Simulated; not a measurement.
# Si: symmetry broken, then relaxed

This session takes Si and sets out to relax the cell and break the symmetry and see whether a relaxation comes back.

Program: an electronic-structure code. Level of theory: DFT r2SCAN, scalar-relativistic, plane waves, PAW. These are calculated values, not measurements.

## (1) The system as given

Symmetry: C2/m, No. 12, monoclinic system. Conventional cell: a = 13.829 Å, b = 3.846 Å, c = 6.333 Å, α = 90.00°, β = 96.77°, γ = 90.00°. Si (site symmetry m) has 4 Si at 2.34 to 2.38 Å in its first shell of neighbours. Si (site symmetry m) has 4 Si at 2.38 to 2.41 Å in its first shell of neighbours. Si (site symmetry m) has 4 Si at 2.32 to 2.34 Å in its first shell of neighbours. Si (site symmetry m) has 4 Si at 2.32 to 2.41 Å in its first shell of neighbours.

Structure file:

```cif
data_structure
_symmetry_space_group_name_H-M 'P 1'
_symmetry_Int_Tables_number 1
_cell_length_a 7.1767
_cell_length_b 7.1767
_cell_length_c 6.3330
_cell_angle_alpha 96.524
_cell_angle_beta 96.524
_cell_angle_gamma 31.084
_cell_volume 167.23
loop_
_atom_site_label
_atom_site_type_symbol
_atom_site_fract_x
_atom_site_fract_y
_atom_site_fract_z
_atom_site_occupancy
Si1 Si 0.05553 0.05553 0.87396 1
Si2 Si 0.94447 0.94447 0.12604 1
Si3 Si 0.55900 0.55900 0.65340 1
Si4 Si 0.44100 0.44100 0.34660 1
Si5 Si 0.21274 0.21274 0.05731 1
Si6 Si 0.78726 0.78726 0.94269 1
Si7 Si 0.72711 0.72711 0.58558 1
Si8 Si 0.27289 0.27289 0.41442 1
```

The structure comes from the Materials Project (structure only).

## (2) Quick check of gap, pressure and forces

File input.yaml:

```yaml
crystal:
  lattice:
    - [6.9142654484, -1.922965415, 0.0]
    - [6.9142654484, 1.922965415, 0.0]
    - [-0.7468658507, 0.0, 6.2888139324]
  atoms:
    - { symbol: Si, position: [0.05552936, 0.05552936, 0.87396351] }
    - { symbol: Si, position: [0.94447064, 0.94447064, 0.12603649] }
    - { symbol: Si, position: [0.55899935, 0.55899935, 0.65339544] }
    - { symbol: Si, position: [0.44100065, 0.44100065, 0.34660456] }
    - { symbol: Si, position: [0.21274266, 0.21274266, 0.05730781] }
    - { symbol: Si, position: [0.78725734, 0.78725734, 0.94269219] }
    - { symbol: Si, position: [0.72710933, 0.72710933, 0.58557765] }
    - { symbol: Si, position: [0.27289067, 0.27289067, 0.41442235] }
basis:
  ecutwfc: 500
kpoints:
  mp_grid: { grid: [6, 6, 4] }
hamiltonian:
  xc: r2scan
scf:
  occupations: { method: gaussian, width: 0.1 }
output:
  forces: true
  stress: true
  eigenvalues: true
```

The run is started by

```
$ dft run input.yaml --threads 2 --pin off --max-ram 5120MiB --backend cpu --events-out ev --progress --plain --runs-dir out
```

The log of the run (excerpt; [...] marks lines left out):

```text
Warning: RAYON_NUM_THREADS=2 ignored (pool sized by the plan → 2); use --threads N
[...]
Pseudopotentials: kind: paw
Pseudopotential: Si, paw, valence charge 4, recommended cutoff 500 eV (meta_gga), Si.paw
Functional definition: r2SCAN
[...]
Crystal: 8 atoms, lattice volume = 167.231 Å³
Basis set: ecut = 500 eV, 4229 PW (Γ), exchange–correlation on 216×216×192 points (64 copies of the dense FFT grid, shifted against one another)
Bands: 24, of which v1, the nominal top of the filled ones, is band 16 counted from 1 (15 counted from 0)
Symmetry: 4 space group operations
Space group: C2/m (ITA 12), of the structure as read, at distance tolerance 5.5e-5 Å
k-points: 47 of 144
[...]
SCF iter   1: F=—  HF=-5111.790812 eV  |F-HF|=—  |Δ(HF+E_count)|=         —  Δρ=3.91e-3  dr2=2.52e-2  dr2_τ=4.92e-2  ethr=1.77e-3  ⟨swp⟩=7.2  Hψ=6813  notcnv=0
[...]
SCF iter   6: F=-5111.858964 eV  HF=-5111.858964 eV  |F-HF|=9.30e-9  |Δ(HF+E_count)|=   3.89e-7  Δρ=2.57e-6  dr2=1.39e-8  dr2_τ=2.25e-10  ethr=3.13e-10  ⟨swp⟩=9.5  Hψ=5845  notcnv=0
[...]
SCF converged after 6 iterations
Free energy (F): -5111.858964 eV
[...]
E sigma→0 (E₀):  -5111.858958 eV
Entropy (-TS):   -0.000012 eV (-0.001 meV/atom)
Fermi energy:    6.124411 eV
[...]
--- Forces (eV/Å), atoms counted from 1 ---
  atom   1  Si     0.00560502     0.00000000    -0.00008451
  atom   2  Si    -0.00560502    -0.00000000     0.00008451
  atom   3  Si    -0.00230434     0.00000000     0.00810398
  atom   4  Si     0.00230434    -0.00000000    -0.00810398
  atom   5  Si     0.00462809     0.00000000    -0.00339667
  atom   6  Si    -0.00462809    -0.00000000     0.00339667
  atom   7  Si     0.00201758     0.00000000    -0.00452345
  atom   8  Si    -0.00201758    -0.00000000     0.00452345
[...]
--- Stress (GPa, compression-positive) ---
        0.182665       0.000000      -0.000796
        0.000000       0.264491       0.000000
       -0.000796       0.000000       0.176702
  P = ⅓ Tr σ = 0.2080 GPa (2.080 kbar)
--- Band table (eV; the first three rows and the last of 47) ---
  k-point 0: bands = ["-6.8500", "-4.4884", "-4.2442", "-3.6732", "-1.7146", "-1.1480", "0.4275", "1.1677", "2.3088", "2.9414", "3.5103", "4.6835", "4.9759", "5.1230", "5.5239", "5.9191", "6.6355", "7.6545", "7.7611", "8.1732", "8.2972", "8.7653", "9.2311"]
[...]
```

Run time: 15 s. Hardware: 2 threads of Arm Neoverse V1, shared host; peak memory 1.1 GiB.

Read-out: pressure 0.2 GPa, largest force 0.01 eV/Å, gap on this mesh 0.41 eV. By this gap the next run takes a mesh of 10×10×6 and a smearing of 0.02 eV.

## (3) The relaxation

input.yaml, as its differences from that of step 2:

```diff
@@ -17,3 +17,3 @@
 kpoints:
-  mp_grid: { grid: [6, 6, 4] }
+  mp_grid: { grid: [10, 10, 6] }
 hamiltonian:
@@ -21,3 +21,3 @@
 scf:
-  occupations: { method: gaussian, width: 0.1 }
+  occupations: { method: gaussian, width: 0.02 }
 output:
@@ -26 +26,6 @@
   eigenvalues: true
+relax:
+  adjacent_minimum: "off"
+  f_tol: 0.005
+  max_steps: 80
+  cell: { stress_tol: 0.05 }
```

The run is started by

```
$ dft run input.yaml --threads 2 --pin off --max-ram 5120MiB --backend cpu --events-out ev --progress --plain --runs-dir out
```

The log of the run:

```text
Warning: RAYON_NUM_THREADS=2 ignored (pool sized by the plan → 2); use --threads N
Engine: dft, aarch64-unknown-linux-gnu
[... 3 set-up lines as earlier in the session ...]
  parameter k0 = 0.174
  parameter k1 = 0.065
  parameter a1 = 4.9479
  exchange = r2scan_x(k0 = k0, k1 = k1, a1 = a1)
  correlation = r2scan_c
Crystal: 8 atoms, lattice volume = 167.231 Å³
Basis set: ecut = 500 eV, 4229 PW (Γ), exchange–correlation on 216×216×192 points (64 copies of the dense FFT grid, shifted against one another)
Bands: 24, of which v1, the nominal top of the filled ones, is band 16 counted from 1 (15 counted from 0)
[... 2 set-up lines as earlier in the session ...]
k-points: 172 of 600
Non-local potential: Si, projectors of the file, l = 0: 2, l = 1: 2, l = 2: 2
PAW form: soft (Blöchl's): semilocal exchange-correlation on the pseudo side does not see the compensation charge
PAW frozen core: Si, regenerated for the run's functional (the file was generated under x = pbe(κ = 0.804, μ = 0.2195149727645171), c = pbe(β = 0.06672455060314922))
PAW one-centre angular grid: Si, 302 points (default); XC on 160 Gauss nodes
Initial density: superposition of atomic densities (neutral atoms: chi_scale 0, normalization atom), corrected by the library's trained network
Initial wavefunctions: pseudopotential atomic-orbital guess
Functional: x = r2scan, c = r2scan; τ floored in thin density (d = 2e-4 eV/Å³)
SCF iter   1: F=—  HF=-5111.806121 eV  |F-HF|=—  |Δ(HF+E_count)|=         —  Δρ=3.89e-3  dr2=2.53e-2  dr2_τ=4.91e-2  ethr=1.77e-3  ⟨swp⟩=7.7  Hψ=25929  notcnv=0  defer=11
preconditioner: auto → Resta (q_TF=auto, 2.071 Å⁻¹)  ε∞=4.8  [insulator: Δε(μ)=0.418 eV  Ē_g=8.291 eV  σ=0.020 eV  W_gap=1.00  n_scr=26 (ndim 8)  ℏωp=16.2 eV  f_vac=0.000  D(μ)=0.00/eV (n_scr^D=0)  ε∞_Penn≈4.8]
SCF iter   2: F=—  HF=-5111.874610 eV  |F-HF|=—  |Δ(HF+E_count)|=   6.85e-2  Δρ=2.55e-3  dr2=9.91e-3  dr2_τ=3.27e-5  ethr=7.91e-5  ⟨swp⟩=2.1  Hψ=9142  notcnv=0  defer=432
SCF iter   3: F=—  HF=-5111.873200 eV  |F-HF|=—  |Δ(HF+E_count)|=   1.41e-3  Δρ=2.54e-4  dr2=9.05e-5  dr2_τ=5.94e-6  ethr=3.10e-5  ⟨swp⟩=2.8  Hψ=7000  notcnv=0  defer=432
SCF iter   4: F=—  HF=-5111.873323 eV  |F-HF|=—  |Δ(HF+E_count)|=   1.23e-4  Δρ=6.68e-5  dr2=8.16e-6  dr2_τ=7.25e-8  ethr=2.83e-7  ⟨swp⟩=2.0  Hψ=6446  notcnv=0  defer=432
SCF iter   5: F=—  HF=-5111.873329 eV  |F-HF|=—  |Δ(HF+E_count)|=   6.29e-6  Δρ=1.41e-5  dr2=6.19e-7  dr2_τ=3.88e-9  ethr=2.55e-8  ⟨swp⟩=2.2  Hψ=6149  notcnv=0  defer=432
SCF iter   6: F=-5111.873330 eV  HF=-5111.873330 eV  |F-HF|=1.02e-8  |Δ(HF+E_count)|=   3.90e-7  Δρ=2.66e-6  dr2=1.52e-8  dr2_τ=2.26e-10  ethr=3.13e-10  ⟨swp⟩=10.5  Hψ=22733  notcnv=0
SCF 1 converged in 6 iterations: F = -5111.873330 eV  dr2 = 1.52e-8
relax step   1: F+E_penalty+E_count = -5111.87332960 eV  Δ(F+E_penalty+E_count) = +0.000e0 eV  max|allowed force component| = 6.258e-3 eV/Å  Δτ_max = 0.0000 Å  P = +0.198 GPa  Ω = 167.231 Å³  (6 SCF iters, dr2 threshold 1.00e-7 eV, accepted)
Crystal: 8 atoms, lattice volume = 167.547 Å³
Basis set: ecut = 500 eV, 4247 PW (Γ), exchange–correlation on 216×216×192 points (64 copies of the dense FFT grid, shifted against one another)
Initial density: handed on by an earlier stage of this run
Initial wavefunctions: those handed on with the density
iter 1 solved again at ethr=1.20e-7 eV; its pass at ethr=3.10e-3 eV (dr2=3.83e-5 eV) is discarded
SCF iter   1: F=—  HF=-5111.873518 eV  |F-HF|=—  |Δ(HF+E_count)|=         —  Δρ=1.41e-4  dr2=4.00e-5  dr2_τ=4.81e-6  ethr=1.20e-7  ⟨swp⟩=2.1  Hψ=24458  notcnv=0
preconditioner: auto → Resta (q_TF=auto, 2.070 Å⁻¹)  ε∞=4.8  [insulator: Δε(μ)=0.427 eV  Ē_g=8.276 eV  σ=0.020 eV  W_gap=1.00  n_scr=26 (ndim 8)  ℏωp=16.2 eV  f_vac=0.000  D(μ)=0.00/eV (n_scr^D=0)  ε∞_Penn≈4.8]
SCF iter   2: F=—  HF=-5111.873573 eV  |F-HF|=—  |Δ(HF+E_count)|=   5.49e-5  Δρ=9.17e-5  dr2=1.78e-5  dr2_τ=3.92e-8  ethr=1.20e-7  ⟨swp⟩=2.2  Hψ=6912  notcnv=0
SCF iter   3: F=—  HF=-5111.873572 eV  |F-HF|=—  |Δ(HF+E_count)|=   8.62e-7  Δρ=1.61e-5  dr2=3.53e-7  dr2_τ=5.48e-9  ethr=5.57e-8  ⟨swp⟩=2.9  Hψ=6977  notcnv=0
SCF iter   4: F=-5111.873572 eV  HF=-5111.873572 eV  |F-HF|=1.87e-8  |Δ(HF+E_count)|=   1.15e-7  Δρ=4.42e-6  dr2=4.18e-8  dr2_τ=3.32e-10  ethr=4.65e-10  ⟨swp⟩=5.6  Hψ=18686  notcnv=0
SCF 2 converged in 4 iterations: F = -5111.873572 eV  dr2 = 4.18e-8
relax step   2: F+E_penalty+E_count = -5111.87357234 eV  Δ(F+E_penalty+E_count) = -2.427e-4 eV  max|allowed force component| = 4.773e-3 eV/Å  Δτ_max = 0.0019 Å  P = +0.033 GPa  Ω = 167.547 Å³  energy of the carried Pulay correction = -1.453e-5 eV  (4 SCF iters, dr2 threshold 1.49e-7 eV, accepted)
Crystal: 8 atoms, lattice volume = 167.626 Å³
iter 1 solved again at ethr=1.17e-8 eV; its pass at ethr=3.10e-3 eV (dr2=3.76e-6 eV) is discarded
SCF iter   1: F=—  HF=-5111.873582 eV  |F-HF|=—  |Δ(HF+E_count)|=         —  Δρ=4.46e-5  dr2=3.83e-6  dr2_τ=3.11e-7  ethr=1.17e-8  ⟨swp⟩=2.1  Hψ=23467  notcnv=0
preconditioner: auto → Resta (q_TF=auto, 2.070 Å⁻¹)  ε∞=4.8  [insulator: Δε(μ)=0.421 eV  Ē_g=8.275 eV  σ=0.020 eV  W_gap=1.00  n_scr=26 (ndim 8)  ℏωp=16.2 eV  f_vac=0.000  D(μ)=0.00/eV (n_scr^D=0)  ε∞_Penn≈4.8]
SCF iter   2: F=—  HF=-5111.873586 eV  |F-HF|=—  |Δ(HF+E_count)|=   4.09e-6  Δρ=2.83e-5  dr2=1.61e-6  dr2_τ=3.20e-9  ethr=1.17e-8  ⟨swp⟩=2.0  Hψ=6880  notcnv=0
SCF iter   3: F=—  HF=-5111.873586 eV  |F-HF|=—  |Δ(HF+E_count)|=   1.10e-7  Δρ=3.88e-6  dr2=2.49e-8  dr2_τ=4.85e-10  ethr=5.02e-9  ⟨swp⟩=2.8  Hψ=6689  notcnv=0
SCF iter   4: F=-5111.873586 eV  HF=-5111.873586 eV  |F-HF|=1.88e-9  |Δ(HF+E_count)|=   1.14e-8  Δρ=1.37e-6  dr2=4.28e-9  dr2_τ=2.94e-11  ethr=2.37e-11  ⟨swp⟩=5.1  Hψ=15759  notcnv=0
SCF 3 converged in 4 iterations: F = -5111.873586 eV  dr2 = 4.28e-9
relax step   3: F+E_penalty+E_count = -5111.87358620 eV  Δ(F+E_penalty+E_count) = -1.386e-5 eV  max|allowed force component| = 1.102e-3 eV/Å  Δτ_max = 0.0005 Å  P = -0.006 GPa  Ω = 167.626 Å³  energy of the carried Pulay correction = -1.811e-5 eV  (4 SCF iters, dr2 threshold 7.57e-9 eV, accepted)
Initial wavefunctions: pseudopotential atomic-orbital guess (no wavefunctions were taken with the density)
iter 1 solved again at ethr=1.12e-7 eV; its pass at ethr=3.10e-3 eV (dr2=3.58e-5 eV) is discarded
SCF iter   1: F=—  HF=-5111.873571 eV  |F-HF|=—  |Δ(HF+E_count)|=         —  Δρ=1.77e-6  dr2=4.84e-9  dr2_τ=3.10e-10  ethr=1.12e-7  ⟨swp⟩=3.3  Hψ=38158  notcnv=0
eigensolver tolerance schedule: the retry pair's looser diagonalisation over-reported the residual by 7397.14 of it (diagonalisation noise at 0.36 of the residual, at the tolerance the schedule requests for it); recorded, not acted on — ethr = c·dr2/N_el stays at c = 1.0e-1
SCF iter   2: F=—  HF=-5111.873605 eV  |F-HF|=—  |Δ(HF+E_count)|=   3.34e-5  Δρ=1.10e-6  dr2=1.97e-9  dr2_τ=5.68e-11  ethr=1.51e-11  ⟨swp⟩=3.2  Hψ=9286  notcnv=0
SCF iter   3: F=—  HF=-5111.873605 eV  |F-HF|=—  |Δ(HF+E_count)|=   3.00e-9  Δρ=1.89e-7  dr2=1.09e-10  dr2_τ=8.13e-12  ethr=6.17e-12  ⟨swp⟩=2.9  Hψ=7542  notcnv=0
SCF iter   4: F=-5111.873605 eV  HF=-5111.873605 eV  |F-HF|=2.46e-11  |Δ(HF+E_count)|=  2.46e-11  Δρ=1.22e-7  dr2=2.32e-11  dr2_τ=1.18e-12  ethr=1.00e-12  ⟨swp⟩=4.5  Hψ=14321  notcnv=0
SCF 4 converged in 4 iterations: F = -5111.873605 eV  dr2 = 2.32e-11
relax step   4: F+E_penalty+E_count = -5111.87360476 eV  Δ(F+E_penalty+E_count) = -1.856e-5 eV  max|allowed force component| = 1.100e-3 eV/Å  Δτ_max = 0.0000 Å  P = -0.006 GPa  Ω = 167.626 Å³  stress off target by 1.28e-2 GPa  SCF on the basis re-selected at this cell (its energy is not comparable with the rows above)  (4 SCF iters)
basis re-selected at this cell: Δ(F+E_penalty+E_count) = -1.856e-5 eV, ΔP = -0.000 GPa vs the last step (what re-selecting the basis moved, of the pressure what is left beyond the Pulay correction that the steps carried, after the strain that the cell walked since its last selection, with what the two solves' SCF thresholds leave and, on support functions, any second-order correction that the steps lacked; it is no measure of the basis error at this ecutwfc). This SCF's stress stands 1.28e-2 GPa from its target on what of the cell is left free (relax.cell.stress_tol is 5.00e-2 GPa) and its largest allowed force component is 1.10e-3 eV/Å (relax.f_tol is 5.00e-3 eV/Å): within both
SCF converged after 4 iterations
Free energy (F): -5111.873605 eV
Harris-Foulkes:  -5111.873605 eV  (|F-HF|=2.46e-11)
Internal energy: -5111.873605 eV  (E = F + TS)
E sigma→0 (E₀):  -5111.873605 eV
Fermi energy:    6.100086 eV
--- Per-component energies (eV) ---
  E_band       = 13.447070
  E_kinetic    = 322.860403
  E_local      = -278.853382  (includes V_loc(G=0)·N_el)
  E_nonlocal   = 199.873669
  E_hartree    = 85.645250
  E_xc         = -411.674843
  E_vxc        = -397.615537  (∫ρ·V_xc dr)
  E_paw        = -4155.901986  (= ΣΔE_a)
  E_vpaw       = -19.792413  (= ΣTr[D̂ρ^β])
  E_aug_tail   = 0.000035  (compensation charges beyond the density's cutoff)
  E_vtau       = 15.683739  (kinetic-family band-sum trace: ∫τ·v_τ [+ j·A + Jᵃ·Aᵃ] dr)
  E_ewald      = -873.211288
  E_core_change = -0.611464  (= ΣΔE_core)
  E_smearing   = -0.000000  (= −TS)
  E_closure    = 0.000000  (closes the sum)
  Σ components = -5111.873605   (vs F -5111.873605, Δ=0.00e0)
--- Forces (eV/Å), atoms counted from 1 ---
  atom   1  Si    -0.00042320     0.00000000     0.00021691
  atom   2  Si     0.00042320    -0.00000000    -0.00021691
  atom   3  Si     0.00084466     0.00000000    -0.00062871
  atom   4  Si    -0.00084466    -0.00000000     0.00062871
  atom   5  Si    -0.00023864     0.00000000     0.00109994
  atom   6  Si     0.00023864    -0.00000000    -0.00109994
  atom   7  Si    -0.00054061     0.00000000    -0.00062887
  atom   8  Si     0.00054061    -0.00000000     0.00062887
  max |Σ_I F_I| component: 2.17e-19 eV/Å
--- Stress (GPa, compression-positive) ---
       -0.008182       0.000000      -0.003815
        0.000000      -0.012755       0.000000
       -0.003816       0.000000       0.002899
  P = ⅓ Tr σ = -0.0060 GPa (-0.060 kbar)
--- Band table (eV; the first three rows and the last of 172) ---
  k-point 0: bands = ["-6.8598", "-4.5039", "-4.2594", "-3.6903", "-1.7358", "-1.1677", "0.4124", "1.1491", "2.2917", "2.9256", "3.4972", "4.6555", "4.9553", "5.0980", "5.5031", "5.8897", "6.6162", "7.6355", "7.7317", "8.1416", "8.2757", "8.7280", "9.1949", "9.2999"]
  k-point 1: bands = ["-6.7704", "-4.7464", "-4.4361", "-3.4430", "-1.8034", "-0.9829", "0.7484", "0.7986", "2.8873", "2.9929", "3.5427", "4.2764", "4.7058", "4.7818", "5.3339", "5.5266", "6.6937", "7.6550", "7.8791", "8.2749", "8.5778", "8.7464", "9.2399", "9.3783"]
  k-point 2: bands = ["-6.5104", "-5.4159", "-4.2561", "-3.4724", "-1.6826", "-0.8899", "0.7604", "1.6219", "3.1757", "3.1828", "3.6213", "3.7316", "3.9255", "4.4758", "4.9857", "5.1840", "6.8634", "7.6553", "7.9610", "8.3460", "8.5521", "9.0636", "9.3068", "9.4569"]
  k-point 171: bands = ["-6.0175", "-5.6004", "-4.8191", "-4.2457", "-0.1151", "0.2216", "1.0227", "1.5684", "2.1492", "2.8431", "3.2149", "3.4480", "3.7027", "4.2967", "4.6705", "5.0553", "6.3105", "7.3828", "7.4768", "8.4035", "9.0908", "9.2558", "9.3369", "9.5284"]
--- Relaxed structure (3 steps of the walk, 3 accepted, 1 SCFs on fresh bases) ---
  F+E_penalty+E_count = -5111.87360476 eV   max|allowed force component| = 1.100e-3 eV/Å   (the final SCF, on the basis selected at the relaxed cell)
  cell:  # Å, volume = 167.6255 Å³
    - [6.922514072949235, -1.9236379705815256, -0.0011725016153573999]
    - [6.922514072949235, 1.9236379705815256, -0.0011725016153573999]
    - [-0.7488232908050255, 8.904234483570551e-34, 6.294071881851059]
  atoms:
    - { symbol: Si, position: [0.055624171264373995, 0.055624171264373995, 0.874219227799262] }
    - { symbol: Si, position: [0.944375828735626, 0.944375828735626, 0.12578077220073824] }
    - { symbol: Si, position: [0.5590178865959394, 0.5590178865959394, 0.6534804846844354] }
    - { symbol: Si, position: [0.44098211340406046, 0.44098211340406046, 0.34651951531556474] }
    - { symbol: Si, position: [0.2128093155730102, 0.2128093155730102, 0.05738304980537262] }
    - { symbol: Si, position: [0.7871906844269898, 0.7871906844269898, 0.9426169501946275] }
    - { symbol: Si, position: [0.7270604969720555, 0.7270604969720555, 0.5855365018656181] }
    - { symbol: Si, position: [0.2729395030279444, 0.2729395030279444, 0.4144634981343819] }
```

It took 3.1 min on 2 threads of Arm Neoverse V1, shared host; peak memory 1.4 GiB.

Relaxation path:

```csv
step,E - E(step 1) (eV/cell),largest force component (eV/Å),pressure (GPa),volume (Å³)
1,0.0000,0.0063,0.20,167.23
2,-0.0002,0.0048,0.03,167.55
3,-0.0003,0.0011,-0.01,167.63
4,-0.0003,0.0011,-0.01,167.63
```

Step 1 is the start. Step 4 repeats the geometry before it on a plane-wave basis chosen anew for that cell, so its energy need not be comparable with the rows above.

Lengths and angles in the start's conventional setting:

|  | before | after | change |
| --- | --- | --- | --- |
| a (Å) | 13.829 | 13.845 | +0.1 % |
| b (Å) | 3.846 | 3.847 | 0.0 % |
| c (Å) | 6.333 | 6.338 | +0.1 % |
| β (°) | 96.77 | 96.79 | 0.0 % |
| volume (Å³/atom) | 20.90 | 20.95 | +0.2 % |
| shortest distance (Å) | 2.316 | 2.317 | +0.1 % |
| space group (0.01 Å) | C2/m | C2/m | same |

The run keeps the 4 symmetry operations of the start, so it could not have lowered the symmetry.

## (4) Zero of the scan

File input.yaml:

```yaml
crystal:
  lattice:
    - [6.9225140729, -1.9236379706, -0.0011725016]
    - [6.9225140729, 1.9236379706, -0.0011725016]
    - [-0.7488232908, 0.0, 6.2940718819]
  atoms:
    - { symbol: Si, position: [0.0556241713, 0.0556241713, 0.8742192278] }
    - { symbol: Si, position: [0.9443758287, 0.9443758287, 0.1257807722] }
    - { symbol: Si, position: [0.5590178866, 0.5590178866, 0.6534804847] }
    - { symbol: Si, position: [0.4409821134, 0.4409821134, 0.3465195153] }
    - { symbol: Si, position: [0.2128093156, 0.2128093156, 0.0573830498] }
    - { symbol: Si, position: [0.7871906844, 0.7871906844, 0.9426169502] }
    - { symbol: Si, position: [0.727060497, 0.727060497, 0.5855365019] }
    - { symbol: Si, position: [0.272939503, 0.272939503, 0.4144634981] }
basis:
  ecutwfc: 500
kpoints:
  mp_grid: { grid: [8, 8, 4] }
hamiltonian:
  xc: r2scan
scf:
  occupations: { method: gaussian, width: 0.05 }
output:
  forces: true
  stress: true
  eigenvalues: true
```

The run is started by

```
$ dft run input.yaml --threads 2 --pin off --max-ram 5120MiB --backend cpu --events-out ev --progress --plain --runs-dir out
```

The log of the run (excerpt; [...] marks lines left out):

```text
Warning: RAYON_NUM_THREADS=2 ignored (pool sized by the plan → 2); use --threads N
[...]
[... 3 set-up lines as earlier in the session ...]
[...]
Crystal: 8 atoms, lattice volume = 167.626 Å³
Basis set: ecut = 500 eV, 4247 PW (Γ), exchange–correlation on 216×216×192 points (64 copies of the dense FFT grid, shifted against one another)
Bands: 24, of which v1, the nominal top of the filled ones, is band 16 counted from 1 (15 counted from 0)
[... 2 set-up lines as earlier in the session ...]
k-points: 78 of 256
[...]
SCF iter   1: F=—  HF=-5111.804284 eV  |F-HF|=—  |Δ(HF+E_count)|=         —  Δρ=3.88e-3  dr2=2.53e-2  dr2_τ=4.88e-2  ethr=1.77e-3  ⟨swp⟩=7.8  Hψ=11783  notcnv=0  defer=4
[...]
SCF iter   6: F=-5111.871241 eV  HF=-5111.871241 eV  |F-HF|=9.38e-9  |Δ(HF+E_count)|=   3.88e-7  Δρ=2.56e-6  dr2=1.42e-8  dr2_τ=2.23e-10  ethr=3.13e-10  ⟨swp⟩=9.9  Hψ=9526  notcnv=0
[...]
SCF converged after 6 iterations
Free energy (F): -5111.871241 eV
[...]
E sigma→0 (E₀):  -5111.871241 eV
Fermi energy:    6.100383 eV
[...]
--- Forces (eV/Å), atoms counted from 1 ---
  atom   1  Si     0.00027915     0.00000000    -0.00113734
  atom   2  Si    -0.00027915    -0.00000000     0.00113734
  atom   3  Si     0.00043344     0.00000000     0.00067737
  atom   4  Si    -0.00043344    -0.00000000    -0.00067737
  atom   5  Si     0.00052966     0.00000000     0.00193342
  atom   6  Si    -0.00052966    -0.00000000    -0.00193342
  atom   7  Si     0.00020629     0.00000000     0.00027955
  atom   8  Si    -0.00020629    -0.00000000    -0.00027955
[...]
--- Stress (GPa, compression-positive) ---
       -0.012392       0.000000      -0.002923
        0.000000       0.007621       0.000000
       -0.002924       0.000000      -0.012195
  P = ⅓ Tr σ = -0.0057 GPa (-0.057 kbar)
--- Band table (eV; the first three rows and the last of 78) ---
[... band rows left out ...]
[...]
```

Wall time 24 s (2 threads of Arm Neoverse V1, shared host); peak memory 1.2 GiB.

The reference gives a free energy of -5111.8712 eV, pressure -0.01 GPa, largest force 0.002 eV/Å and gap on the mesh 0.42 eV.

## (5) Breaking the symmetry

All atoms moved at random, sigma 0.05 Å a component, cell strained at random, sigma 0.03. Displacements in the unstrained cell, with the mean shift removed:

```
atom  ux (Å)  uy (Å)  uz (Å)
 Si1  -0.049   0.048  -0.065
 Si2   0.069  -0.006  -0.051
 Si3  -0.088  -0.016  -0.021
 Si4   0.020  -0.045   0.024
 Si5   0.050   0.019   0.077
 Si6  -0.040   0.045   0.021
 Si7  -0.015  -0.001  -0.020
 Si8   0.053  -0.045   0.035
```

Strain (xx, yy, zz, yz, xz, xy; engineering shear): (0.0196, -0.0005, 0.0149, 0.0211, -0.0032, 0.0433).

(Continued in part 2 of 2.)
